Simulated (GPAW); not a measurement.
Runs of GPAW 26.7.0 on InSb3. Symmetry: Pm-3m, No. 221, cubic system. The conventional cell has a = 4.806 Å, b = 4.806 Å, c = 4.806 Å, α = 90.00°, β = 90.00°, γ = 90.00°. Sb (site symmetry 4/mmm) has 8 Sb at 3.40 Å and 4 In at 3.40 Å as nearest neighbours. In (site symmetry m-3m) is surrounded by 12 Sb at 3.40 Å. The cell comes from a database or a generator and needn't be the stable form of this composition.

| task | level | potentials or basis | cell | cutoff (eV) | maxiter | optimizer | fmax | max steps | convergence | gap on the mesh (eV) | pressure (GPa) | relaxed volume (Å³/atom) |
| --- | --- | --- | --- | --- | --- | --- | --- | --- | --- | --- | --- | --- |
| relaxation of cell and atoms | PBEsol+D3 | PAW data sets generated in the run's folder for this functional, pw | relaxed | 600 | 150 | BFGS | 0.02 eV/Å | 60 | density=1e-05 forces=0.0001 | none | 0.0 | 25.81 |
| relaxation of cell and atoms | PBEsol | PAW data sets generated in the run's folder for this functional, pw | relaxed | 600 | 150 | BFGS | 0.02 eV/Å | 60 | density=1e-05 forces=0.0001 | none | 0.0 | (a) |
| single point | PBE | GPAW PAW data sets (gpaw-data 1.2.1), pw | as given | 450 | 120 | - | - | - | default | none | -1.7 | - |
| relaxation of cell and atoms | PBEsol+D3(BJ)+ATM | PAW data sets generated in the run's folder for this functional, pw | relaxed | 600 | 150 | BFGS | 0.02 eV/Å | 60 | density=1e-05 forces=0.0001 | none | -0.1 | 25.28 |
| relaxation of cell and atoms | PBEsol+D4 | PAW data sets generated in the run's folder for this functional, pw | relaxed | 600 | 150 | BFGS | 0.02 eV/Å | 60 | density=1e-05 forces=0.0001 | none | -0.1 | 25.63 |
| relaxation of cell and atoms | PBEsol+D3(BJ) | PAW data sets generated in the run's folder for this functional, pw | relaxed | 600 | 150 | BFGS | 0.02 eV/Å | 60 | density=1e-05 forces=0.0001 | none | -0.1 | (b) |

Alike in all rows: no spin polarisation; k mesh 5 × 5 × 5; smearing fermi-dirac 0.05 eV.

Task: Fill in the values left out.

Result: (a) 26.36; (b) 25.14.

Caveats: the real-space grid changes only in steps as the cell moves (some runs); pairwise dispersion overbinds metals, which lowers pressure and volume (some runs); the cutoff is short for stress and forces, so pressures can be off by a GPa or more (some runs).

A k mesh can miss the band edges, and the runs leave out spin-orbit coupling on In, Sb.

A gap of «none» marks a metal or a gap under the smearing width.

Time and hardware: 6 timed runs behind this (inputs of 4 atoms) took 21 to 99 s of wall time each (median 95 s), on one thread of Arm Neoverse V1 or Arm Neoverse V2. Of these: PBE single point, 21 s; PBEsol cell relaxation, 91 s; PBEsol+D3 cell relaxation, 94 s; PBEsol+D4 cell relaxation, 96 s; PBEsol+D3(BJ) cell relaxation, 99 s. This isn't a like-for-like benchmark. The hosts were shared with other jobs.
